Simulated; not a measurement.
# LaPtI5: from a guess to a relaxed structure, part 3 of 3

Where does this trial cell of LaPtI5 go when cell and atoms are let free?

DFT PBE, scalar-relativistic, plane waves, PAW. The steps go on from the part before.

## (4) Second relaxation, mesh chosen anew

input.yaml reads:

```yaml
crystal:
  lattice:
    - [5.1967365378, 0.0, 0.0]
    - [0.0, 5.1967365378, 0.0]
    - [0.0, 0.0, 8.402544979]
  atoms:
    - { symbol: La, position: [0.5, 0.5, 0.0] }
    - { symbol: Pt, position: [0.0, 0.0, 0.5] }
    - { symbol: I, position: [0.0, 0.0, 0.0] }
    - { symbol: I, position: [0.0, 0.5, 0.2901827752] }
    - { symbol: I, position: [0.5, 0.0, 0.2901827752] }
    - { symbol: I, position: [0.0, 0.5, 0.7098172248] }
    - { symbol: I, position: [0.5, 0.0, 0.7098172248] }
basis:
  ecutwfc: 420
kpoints:
  mp_grid: { grid: [8, 8, 6] }
hamiltonian:
  xc: pbe
scf:
  occupations: { method: gaussian, width: 0.1 }
output:
  forces: true
  stress: true
  eigenvalues: true
  write_density: true
  write_potential: true
  elf: true
  volumetric_format: npy
relax:
  adjacent_minimum: "off"
  f_tol: 0.01
  max_steps: 80
  cell: { stress_tol: 0.05 }
```

On the command line:

```
$ dft run input.yaml --threads 1 --pin off --max-ram 2560MiB --backend cpu --events-out ev --progress --plain --runs-dir out
```

The program printed:

```text
Warning: RAYON_NUM_THREADS=1 ignored (pool sized by the plan → 1); use --threads N
Engine: dft, x86_64-unknown-linux-gnu
Pseudopotentials: kind: paw
Pseudopotential: La, paw, valence charge 11, recommended cutoff 420 eV (normal), La.paw
Pseudopotential: Pt, paw, valence charge 18, recommended cutoff 420 eV (normal), Pt.paw
Pseudopotential: I, paw, valence charge 17, recommended cutoff 420 eV (normal), I.paw
Functional definition: PBE
  parameter kappa = 0.804
  parameter beta = 0.06672455060314922
  exchange = pbe_x(kappa = kappa, mu = beta*pi^2/3)
  correlation = pbe_c(beta = beta)
Crystal: 7 atoms, lattice volume = 226.920 Å³
Basis set: ecut = 420 eV, 4485 PW (Γ), exchange–correlation on 72×72×120 points (8 copies of the dense FFT grid, shifted against one another)
Bands: 69, of which v1, the nominal top of the filled ones, is band 57 counted from 1 (56 counted from 0)
Symmetry: 16 space group operations
Space group: P4/mmm (ITA 123), of the structure as read, at distance tolerance 6.1e-5 Å
k-points: 60 of 384
Non-local potential: La, projectors of the file, l = 0: 3, l = 1: 2, l = 2: 2, l = 3: 3
Non-local potential: Pt, projectors of the file, l = 0: 3, l = 1: 2, l = 2: 2, l = 3: 1
Non-local potential: I, projectors of the file, l = 0: 2, l = 1: 2, l = 2: 2, l = 3: 2
PAW form: soft (Blöchl's): semilocal exchange-correlation on the pseudo side does not see the compensation charge
PAW one-centre angular grid: La, 590 points (default); XC on 64 Gauss nodes
PAW one-centre angular grid: Pt, 590 points (default); XC on 64 Gauss nodes
PAW one-centre angular grid: I, 590 points (default); XC on 64 Gauss nodes
Initial density: superposition of atomic densities (neutral atoms: chi_scale 0, normalization atom), corrected by the library's trained network
Initial wavefunctions: pseudopotential atomic-orbital guess
Functional: x = pbe(κ = 0.804, μ = 0.2195149727645171), c = pbe(β = 0.06672455060314922)
SCF iter   1: F=—  HF=-56340.108906 eV  |F-HF|=—  |Δ(HF+E_count)|=         —  Δρ=5.38e-3  dr2=1.84e-1  ethr=1.77e-3  ⟨swp⟩=6.6  Hψ=15003  notcnv=0
preconditioner: auto → LDOS  [metal: Δε(μ)=0.017 eV  Ē_g=7.479 eV  σ=0.100 eV  W_gap=0.10  n_scr=50 (ndim 8)  ℏωp=18.1 eV  f_vac=0.045  D(μ)=6.65/eV (n_scr^D=46)  β→1.0]
SCF iter   2: F=—  HF=-56340.096592 eV  |F-HF|=—  |Δ(HF+E_count)|=   1.23e-2  Δρ=2.73e-3  dr2=4.03e-2  ethr=1.61e-4  ⟨swp⟩=2.0  Hψ=5484  notcnv=0  defer=2
SCF iter   3: F=—  HF=-56340.095111 eV  |F-HF|=—  |Δ(HF+E_count)|=   1.48e-3  Δρ=2.17e-3  dr2=2.10e-2  ethr=3.54e-5  ⟨swp⟩=2.0  Hψ=5990  notcnv=0  defer=2
SCF iter   4: F=—  HF=-56340.092771 eV  |F-HF|=—  |Δ(HF+E_count)|=   2.34e-3  Δρ=7.08e-4  dr2=2.21e-3  ethr=1.84e-5  ⟨swp⟩=2.0  Hψ=4936  notcnv=0  defer=2
SCF iter   5: F=—  HF=-56340.092676 eV  |F-HF|=—  |Δ(HF+E_count)|=   9.46e-5  Δρ=2.90e-4  dr2=4.33e-4  ethr=1.94e-6  ⟨swp⟩=2.0  Hψ=4659  notcnv=0  defer=2
SCF iter   6: F=—  HF=-56340.092616 eV  |F-HF|=—  |Δ(HF+E_count)|=   6.05e-5  Δρ=1.50e-4  dr2=9.22e-5  ethr=3.79e-7  ⟨swp⟩=2.0  Hψ=5052  notcnv=0  defer=2
SCF iter   7: F=—  HF=-56340.092596 eV  |F-HF|=—  |Δ(HF+E_count)|=   1.92e-5  Δρ=5.44e-5  dr2=1.53e-5  ethr=8.09e-8  ⟨swp⟩=2.0  Hψ=5360  notcnv=0  defer=1
SCF iter   8: F=—  HF=-56340.092594 eV  |F-HF|=—  |Δ(HF+E_count)|=   2.10e-6  Δρ=1.56e-5  dr2=8.54e-7  ethr=1.34e-8  ⟨swp⟩=2.1  Hψ=7151  notcnv=0  defer=1
SCF iter   9: F=-56340.092594 eV  HF=-56340.092594 eV  |F-HF|=1.41e-8  |Δ(HF+E_count)|=   3.98e-8  Δρ=3.61e-6  dr2=2.20e-8  ethr=8.77e-11  ⟨swp⟩=12.9  Hψ=35072  notcnv=0
SCF 1 converged in 9 iterations: F = -56340.092594 eV  dr2 = 2.20e-8
relax step   1: F+E_penalty+E_count = -56340.09259428 eV  Δ(F+E_penalty+E_count) = +0.000e0 eV  max|allowed force component| = 2.295e-3 eV/Å  Δτ_max = 0.0000 Å  P = -0.025 GPa  Ω = 226.920 Å³  (9 SCF iters, dr2 threshold 1.00e-7 eV, accepted)
Crystal: 7 atoms, lattice volume = 226.764 Å³
Initial density: handed on by an earlier stage of this run
Initial wavefunctions: those handed on with the density
iter 1 solved again at ethr=6.19e-8 eV; its pass at ethr=3.10e-3 eV (dr2=7.06e-5 eV) is discarded
SCF iter   1: F=—  HF=-56340.092650 eV  |F-HF|=—  |Δ(HF+E_count)|=         —  Δρ=7.32e-5  dr2=6.99e-5  ethr=6.19e-8  ⟨swp⟩=3.0  Hψ=20246  notcnv=0
preconditioner: auto → LDOS  [metal: Δε(μ)=0.010 eV  Ē_g=7.534 eV  σ=0.100 eV  W_gap=0.06  n_scr=50 (ndim 8)  ℏωp=18.1 eV  f_vac=0.045  D(μ)=6.88/eV (n_scr^D=46)  β→1.0]
SCF iter   2: F=—  HF=-56340.092648 eV  |F-HF|=—  |Δ(HF+E_count)|=   2.22e-6  Δρ=8.67e-5  dr2=6.65e-5  ethr=6.13e-8  ⟨swp⟩=2.0  Hψ=5723  notcnv=0
SCF iter   3: F=—  HF=-56340.092638 eV  |F-HF|=—  |Δ(HF+E_count)|=   1.01e-5  Δρ=1.43e-5  dr2=1.16e-6  ethr=5.83e-8  ⟨swp⟩=2.0  Hψ=5243  notcnv=0
SCF iter   4: F=—  HF=-56340.092657 eV  |F-HF|=—  |Δ(HF+E_count)|=   1.91e-5  Δρ=6.71e-6  dr2=1.99e-7  ethr=1.02e-9  ⟨swp⟩=2.0  Hψ=6853  notcnv=0
SCF iter   5: F=—  HF=-56340.092657 eV  |F-HF|=—  |Δ(HF+E_count)|=   6.79e-9  Δρ=3.53e-6  dr2=7.73e-8  ethr=1.75e-10  ⟨swp⟩=1.1  Hψ=4202  notcnv=0
SCF iter   6: F=—  HF=-56340.092657 eV  |F-HF|=—  |Δ(HF+E_count)|=   5.65e-9  Δρ=1.62e-6  dr2=1.42e-8  ethr=6.78e-11  ⟨swp⟩=1.8  Hψ=4252  notcnv=0
SCF iter   7: F=-56340.092657 eV  HF=-56340.092657 eV  |F-HF|=1.09e-9  |Δ(HF+E_count)|=  7.42e-10  Δρ=5.21e-7  dr2=1.33e-9  ethr=1.07e-11  ⟨swp⟩=8.2  Hψ=22856  notcnv=0
SCF 2 converged in 7 iterations: F = -56340.092657 eV  dr2 = 1.33e-9
relax step   2: F+E_penalty+E_count = -56340.09265705 eV  Δ(F+E_penalty+E_count) = -6.276e-5 eV  max|allowed force component| = 4.565e-3 eV/Å  Δτ_max = 0.0004 Å  P = +0.004 GPa  Ω = 226.764 Å³  energy of the carried Pulay correction = +1.860e-5 eV  (7 SCF iters, dr2 threshold 1.22e-8 eV, accepted)
Initial wavefunctions: pseudopotential atomic-orbital guess (no wavefunctions were taken with the density)
iter 1 solved again at ethr=1.15e-7 eV; its pass at ethr=3.10e-3 eV (dr2=1.31e-4 eV) is discarded
SCF iter   1: F=—  HF=-56340.092623 eV  |F-HF|=—  |Δ(HF+E_count)|=         —  Δρ=1.68e-6  dr2=4.67e-9  ethr=1.15e-7  ⟨swp⟩=3.7  Hψ=27667  notcnv=0
eigensolver tolerance schedule: the retry pair's looser diagonalisation over-reported the residual by 28104.58 of it (diagonalisation noise at an unbounded share of the residual, at the tolerance the schedule requests for it); recorded, not acted on — ethr = c·dr2/N_el stays at c = 1.0e-1
preconditioner: auto → LDOS  [metal: Δε(μ)=0.010 eV  Ē_g=7.536 eV  σ=0.100 eV  W_gap=0.06  n_scr=50 (ndim 8)  ℏωp=18.1 eV  f_vac=0.045  D(μ)=6.89/eV (n_scr^D=46)  β→1.0]
SCF iter   2: F=—  HF=-56340.092637 eV  |F-HF|=—  |Δ(HF+E_count)|=   1.41e-5  Δρ=9.60e-7  dr2=1.57e-9  ethr=4.09e-12  ⟨swp⟩=3.9  Hψ=11465  notcnv=0
SCF iter   3: F=—  HF=-56340.092637 eV  |F-HF|=—  |Δ(HF+E_count)|=  7.28e-12  Δρ=3.54e-7  dr2=2.67e-10  ethr=1.37e-12  ⟨swp⟩=2.8  Hψ=7512  notcnv=0
SCF iter   4: F=—  HF=-56340.092637 eV  |F-HF|=—  |Δ(HF+E_count)|=  4.37e-11  Δρ=1.83e-7  dr2=1.27e-10  ethr=1.00e-12  ⟨swp⟩=8.1  Hψ=22143  notcnv=0
SCF iter   5: F=-56340.092637 eV  HF=-56340.092637 eV  |F-HF|=0.00e0  |Δ(HF+E_count)|=  1.46e-11  Δρ=1.06e-7  dr2=2.26e-11  ethr=1.00e-12  ⟨swp⟩=6.0  Hψ=17449  notcnv=0
SCF 3 converged in 5 iterations: F = -56340.092637 eV  dr2 = 2.26e-11
relax step   3: F+E_penalty+E_count = -56340.09263705 eV  Δ(F+E_penalty+E_count) = +1.999e-5 eV  max|allowed force component| = 4.572e-3 eV/Å  Δτ_max = 0.0000 Å  P = +0.004 GPa  Ω = 226.764 Å³  stress off target by 5.59e-3 GPa  SCF on the basis re-selected at this cell (its energy is not comparable with the rows above)  (5 SCF iters)
basis re-selected at this cell: Δ(F+E_penalty+E_count) = +1.999e-5 eV, ΔP = +0.000 GPa vs the last step (what re-selecting the basis moved, of the pressure what is left beyond the Pulay correction that the steps carried, after the strain that the cell walked since its last selection, with what the two solves' SCF thresholds leave and, on support functions, any second-order correction that the steps lacked; it is no measure of the basis error at this ecutwfc). This SCF's stress stands 5.59e-3 GPa from its target on what of the cell is left free (relax.cell.stress_tol is 5.00e-2 GPa) and its largest allowed force component is 4.57e-3 eV/Å (relax.f_tol is 1.00e-2 eV/Å): within both
SCF converged after 5 iterations
Free energy (F): -56340.092637 eV
Harris-Foulkes:  -56340.092637 eV  (|F-HF|=0.00e0)
Internal energy: -56340.058202 eV  (E = F + TS)
E sigma→0 (E₀):  -56340.075419 eV
Entropy (-TS):   -0.034435 eV (-4.919 meV/atom)
Fermi energy:    9.793928 eV
--- Per-component energies (eV) ---
  E_band       = -2051.675685
  E_kinetic    = 1770.367570
  E_local      = -11973.291861  (includes V_loc(G=0)·N_el)
  E_nonlocal   = -156.367642
  E_hartree    = 5912.579940
  E_xc         = -1038.400444
  E_vxc        = -1089.266146  (∫ρ·V_xc dr)
  E_paw        = -38949.038637  (= ΣΔE_a)
  E_vpaw       = -2428.277787  (= ΣTr[D̂ρ^β])
  E_aug_tail   = 0.000149  (compensation charges beyond the density's cutoff)
  E_ewald      = -11905.907276
  E_smearing   = -0.034435  (= −TS)
  E_closure    = 0.000000  (closes the sum)
  Σ components = -56340.092637   (vs F -56340.092637, Δ=0.00e0)
--- Forces (eV/Å), atoms counted from 1 ---
  atom   1  La     0.00000000     0.00000000     0.00000000
  atom   2  Pt     0.00000000    -0.00000000     0.00000000
  atom   3  I     -0.00000000     0.00000000     0.00000000
  atom   4  I      0.00000000     0.00000000    -0.00457247
  atom   5  I      0.00000000     0.00000000    -0.00457247
  atom   6  I      0.00000000     0.00000000     0.00457247
  atom   7  I      0.00000000     0.00000000     0.00457247
  max |Σ_I F_I| component: 8.67e-19 eV/Å
--- Stress (GPa, compression-positive) ---
        0.003827       0.000000       0.000000
        0.000000       0.003827       0.000000
        0.000000       0.000000       0.005590
  P = ⅓ Tr σ = 0.0044 GPa (0.044 kbar)
--- Band table (eV; the first three rows and the last of 60) ---
  k-point 0: bands = ["-87.3849", "-41.6962", "-41.6377", "-41.6377", "-35.5237", "-35.5217", "-35.5214", "-35.5195", "-35.5113", "-35.5113", "-35.5105", "-35.5105", "-35.4897", "-35.4896", "-35.4825", "-35.4824", "-35.4389", "-35.4389", "-35.4380", "-35.4380", "-35.4373", "-35.4354", "-35.4348", "-35.4325", "-35.4275", "-35.4248", "-35.3691", "-35.3691", "-35.3516", "-23.9557", "-7.6222", "-7.5836", "-7.5836", "-4.1926", "-3.3124", "-2.7143", "-2.6882", "-2.2662", "4.8836", "5.2008", "5.2008", "5.3715", "5.3715", "5.6275", "6.2860", "7.2053", "7.2053", "7.6970", "7.6970", "7.9469", "8.0263", "8.4945", "8.6338", "8.6338", "8.8524", "8.8591", "9.8124", "9.8124", "10.3457", "10.8023", "10.8535", "10.8767", "10.8828", "10.8828", "10.9516", "10.9516", "11.0207", "11.2654", "11.8116"]
  k-point 1: bands = ["-87.3849", "-41.6962", "-41.6377", "-41.6377", "-35.5237", "-35.5217", "-35.5214", "-35.5195", "-35.5113", "-35.5113", "-35.5105", "-35.5105", "-35.4897", "-35.4896", "-35.4825", "-35.4824", "-35.4389", "-35.4389", "-35.4380", "-35.4380", "-35.4373", "-35.4353", "-35.4348", "-35.4326", "-35.4275", "-35.4248", "-35.3691", "-35.3691", "-35.3516", "-23.9557", "-7.6227", "-7.5836", "-7.5836", "-4.1550", "-3.4136", "-2.6801", "-2.6454", "-2.2768", "4.8208", "5.1782", "5.1782", "5.3964", "5.3964", "5.7092", "6.4199", "7.1736", "7.1736", "7.7717", "7.7717", "7.9821", "8.0265", "8.1339", "8.5378", "8.5378", "8.5633", "9.0584", "9.9292", "9.9292", "10.5382", "10.8027", "10.8601", "10.8746", "10.8851", "10.8851", "10.9555", "10.9555", "10.9962", "11.3025", "11.9941"]
  k-point 2: bands = ["-87.3849", "-41.6962", "-41.6377", "-41.6377", "-35.5237", "-35.5218", "-35.5214", "-35.5195", "-35.5113", "-35.5113", "-35.5104", "-35.5104", "-35.4897", "-35.4896", "-35.4825", "-35.4824", "-35.4389", "-35.4389", "-35.4380", "-35.4380", "-35.4373", "-35.4351", "-35.4348", "-35.4329", "-35.4275", "-35.4247", "-35.3691", "-35.3691", "-35.3516", "-23.9557", "-7.6236", "-7.5835", "-7.5835", "-4.0506", "-3.6123", "-2.6623", "-2.5405", "-2.2992", "4.7112", "5.1443", "5.1443", "5.4344", "5.4344", "5.9114", "6.7547", "7.1315", "7.1315", "7.6325", "7.8567", "7.9139", "7.9139", "8.0271", "8.2218", "8.3626", "8.3626", "9.2112", "10.1466", "10.1466", "10.7567", "10.8034", "10.8701", "10.8907", "10.8907", "10.9048", "10.9670", "10.9675", "10.9675", "11.4091", "11.9607"]
  k-point 59: bands = ["-87.3849", "-41.6961", "-41.6377", "-41.6377", "-35.5225", "-35.5225", "-35.5207", "-35.5207", "-35.5120", "-35.5109", "-35.5108", "-35.5099", "-35.4861", "-35.4861", "-35.4860", "-35.4860", "-35.4395", "-35.4387", "-35.4384", "-35.4375", "-35.4361", "-35.4361", "-35.4336", "-35.4336", "-35.4275", "-35.4250", "-35.3691", "-35.3691", "-35.3516", "-23.9536", "-7.6374", "-7.6374", "-7.5800", "-3.1954", "-3.1954", "-3.1095", "-2.8315", "-2.8315", "3.6578", "5.0836", "5.2016", "5.5366", "5.7324", "5.7324", "5.8591", "5.8591", "7.0409", "7.3858", "7.8459", "7.8459", "8.2771", "8.3490", "8.9528", "9.0042", "9.2088", "9.7396", "9.7396", "10.2696", "10.7892", "10.7892", "10.8103", "10.8464", "10.9706", "11.0279", "11.0279", "11.5136", "11.5479", "12.2185", "12.2185"]
--- Relaxed structure (2 steps of the walk, 2 accepted, 1 SCFs on fresh bases) ---
  F+E_penalty+E_count = -56340.09263705 eV   max|allowed force component| = 4.572e-3 eV/Å   (the final SCF, on the basis selected at the relaxed cell)
  cell:  # Å, volume = 226.7636 Å³
    - [5.197561651781642, 0.0, 0.0]
    - [-1.0255585371958948e-35, 5.197561651781642, 0.0]
    - [0.0, 0.0, 8.394097661047864]
  atoms:
    - { symbol: La, position: [0.5, 0.5, -9.216613837110312e-22] }
    - { symbol: Pt, position: [1.0754126091802741e-36, -2.8436391108132246e-37, 0.5] }
    - { symbol: I, position: [-3.7225821087009483e-37, 5.1702529287513173e-39, -9.216613837110312e-22] }
    - { symbol: I, position: [-8.272404686002104e-38, 0.5, 0.29023110963100845] }
    - { symbol: I, position: [0.5, 5.1702529287513173e-39, 0.29023110963100845] }
    - { symbol: I, position: [6.4111136316516344e-37, 0.5, 0.7097688903689915] }
    - { symbol: I, position: [0.5, 5.1702529287513173e-39, 0.7097688903689915] }
```

Run time: 2.6 min. Hardware: 1 thread of Intel Xeon at 2.70GHz, shared host; peak memory 0.95 GiB.

Relaxation path:

| step | E - E(step 1) (eV/cell) | largest force component (eV/Å) | pressure (GPa) | volume (Å³) |
| --- | --- | --- | --- | --- |
| 1 | 0.0000 | 0.0023 | -0.03 | 226.92 |
| 2 | -0.0001 | 0.0046 | 0.00 | 226.76 |
| 3 | 0.0000 | 0.0046 | 0.00 | 226.76 |

Step 1 is the start. Step 3 repeats the geometry before it on a plane-wave basis chosen anew for that cell, so its energy need not be comparable with the rows above.

|  | before | after | change |
| --- | --- | --- | --- |
| a (Å) | 5.197 | 5.198 | 0.0 % |
| b (Å) | 5.197 | 5.198 | 0.0 % |
| c (Å) | 8.403 | 8.394 | -0.1 % |
| volume (Å³/atom) | 32.42 | 32.39 | -0.1 % |
| shortest distance (Å) | 3.140 | 3.139 | 0.0 % |
| space group (0.01 Å) | P4/mmm | P4/mmm | same |

The run keeps the 16 symmetry operations of the start, so it could not have lowered the symmetry.

Density in a lattice plane of the grid's cell (edges 5.20 and 8.39 Å, at 0.000 of the third edge), which holds Pt and I.

Ten even steps from ' ' (0.04 e/Å³) to '@' (19.06 e/Å³):
```
++::                      ::
                            
                            
                            
            --**--          
            ++@@++          
            ..--..          
..                          
==--                      --
**==..                  ..==
==--                      --
..                          
            ..--..          
            ++@@++          
            --**--          
                            
                            
                            
++::                      ::
@@**                      **
```
Columns run along the first of these edges and rows up along the second, over one cell in 14 and 20 even steps from the bottom left corner. Atoms in the plane (fractional): Pt at (0.00, 0.50), I at (1.00, 1.00), I at (0.50, 0.29), I at (0.50, 0.71).

ELF in the same plane.

Values, 12 rows by 8 columns:
```
0.54 0.65 0.45 0.16 0.37 0.16 0.45 0.65
0.69 0.40 0.17 0.64 0.65 0.64 0.17 0.40
0.05 0.07 0.53 0.55 0.23 0.55 0.53 0.07
0.25 0.18 0.58 0.57 0.17 0.57 0.58 0.18
0.61 0.36 0.24 0.63 0.65 0.63 0.24 0.36
0.66 0.60 0.21 0.11 0.11 0.11 0.21 0.60
0.61 0.36 0.24 0.63 0.65 0.63 0.24 0.36
0.25 0.18 0.58 0.57 0.17 0.57 0.58 0.18
0.05 0.07 0.53 0.55 0.23 0.55 0.53 0.07
0.69 0.40 0.17 0.64 0.65 0.64 0.17 0.40
0.54 0.65 0.45 0.16 0.37 0.16 0.45 0.65
0.73 0.49 0.67 0.12 0.05 0.12 0.67 0.49
```
Columns run along the first of these edges and rows up along the second, over one cell in 8 and 12 even steps from the bottom left corner. Atoms in the plane (fractional): Pt at (0.00, 0.50), I at (1.00, 1.00), I at (0.50, 0.29), I at (0.50, 0.71).

Both are smooth fields of the valence electrons: close to the nuclei they are not physical.

Maxima of ELF outside the ion cores: 0.81 beside I, off the lines to its neighbours, 1.3 Å from I.

## (5) Changing settings: mp_grid.grid [5, 5, 4], hubbard.sites [{species: La, l: f, u_eff: 6.0}], hubbard.double_counting amf

input.yaml reads:

```yaml
crystal:
  lattice:
    - [5.1975616518, 0.0, 0.0]
    - [0.0, 5.1975616518, 0.0]
    - [0.0, 0.0, 8.394097661]
  atoms:
    - { symbol: La, position: [0.5, 0.5, 0.0] }
    - { symbol: Pt, position: [0.0, 0.0, 0.5] }
    - { symbol: I, position: [0.0, 0.0, 0.0] }
    - { symbol: I, position: [0.0, 0.5, 0.2902311096] }
    - { symbol: I, position: [0.5, 0.0, 0.2902311096] }
    - { symbol: I, position: [0.0, 0.5, 0.7097688904] }
    - { symbol: I, position: [0.5, 0.0, 0.7097688904] }
basis:
  ecutwfc: 420
kpoints:
  mp_grid: { grid: [5, 5, 4] }
hamiltonian:
  xc: pbe
  hubbard: { sites: [{ species: La, l: f, u_eff: 6.0 }], double_counting: amf }
scf:
  occupations: { method: gaussian, width: 0.1 }
output:
  forces: true
  eigenvalues: true
  stress: true
```

On the command line:

```
$ dft run input.yaml --threads 1 --pin off --max-ram 2560MiB --backend cpu --events-out ev --progress --plain --runs-dir out
```

The program printed (excerpt; [...] marks lines left out):

```text
Warning: RAYON_NUM_THREADS=1 ignored (pool sized by the plan → 1); use --threads N
La: projections on atomic orbitals take those of the free atom [Kr 4d10] 4f0 5s2 5p6 5d1 6s2, of charge +0.00 (hamiltonian.pseudopotentials.projection_atoms); the dataset's partial waves leave at most 1.9e-5 of an orbital's norm unspanned inside its sphere
[...]
  atom   4  I      0.00000000     0.00000000     0.00996502
  atom   5  I      0.00000000     0.00000000     0.00996502
  atom   6  I      0.00000000     0.00000000    -0.00996502
  atom   7  I      0.00000000     0.00000000    -0.00996502
[...]
--- Stress (GPa, compression-positive) ---
       -0.027038       0.000000       0.000000
        0.000000      -0.027038       0.000000
        0.000000       0.000000       0.092436
  P = ⅓ Tr σ = 0.0128 GPa (0.128 kbar)
--- Band table (eV; the first three rows and the last of 18) ---
[...]
Occupation matrices written to <dir>
```

It took 43 s on 1 thread of Intel Xeon at 2.70GHz, shared host; peak memory 0.79 GiB.

| run | ending | energy change | pressure (GPa) | gap (eV) | force (eV/Å) | cycles | time |
| --- | --- | --- | --- | --- | --- | --- | --- |
| step 4 | converged | 0 | 0.0 | 0.00 | 0.00 | - | 2.6 min |
| variant | converged | -2.2 meV/atom (Hubbard term changed: no physical gain or loss) | 0.0 | 0.00 | 0.01 | 26 | 43 s |

Changing the k-point mesh, Hubbard U and double counting of the Hubbard term moves the energy by -2.2 meV/atom. The U term adds an energy of its own, so the shift says nothing about which run is better.

## (6) Summary of results

What follows sums up all 3 parts. Changes of volume or cell count from the first structure of part 1.

| quantity | value |
| --- | --- |
| symmetry at the end (tolerance 0.05 Å) | space group P4/mmm (No. 123) |
| conventional cell | a = 5.198 Å, b = 5.198 Å, c = 8.394 Å, α = 90.00°, β = 90.00°, γ = 90.00° |
| volume | 32.39 Å³/atom |
| energy over the elements | -0.35 eV/atom |
| gap on the mesh | none (metal) |

In words: The space group P4/mmm (No. 123) is kept, and the volume per atom shrinks by 7.1 % from the first guess. It lies below the elements, which doesn't yet make it stable: competing phases were not computed in this session. No finished test with a distortion of lower symmetry is shown, so the end may be a saddle point. Spin-orbit coupling is left out for I, La, Pt.
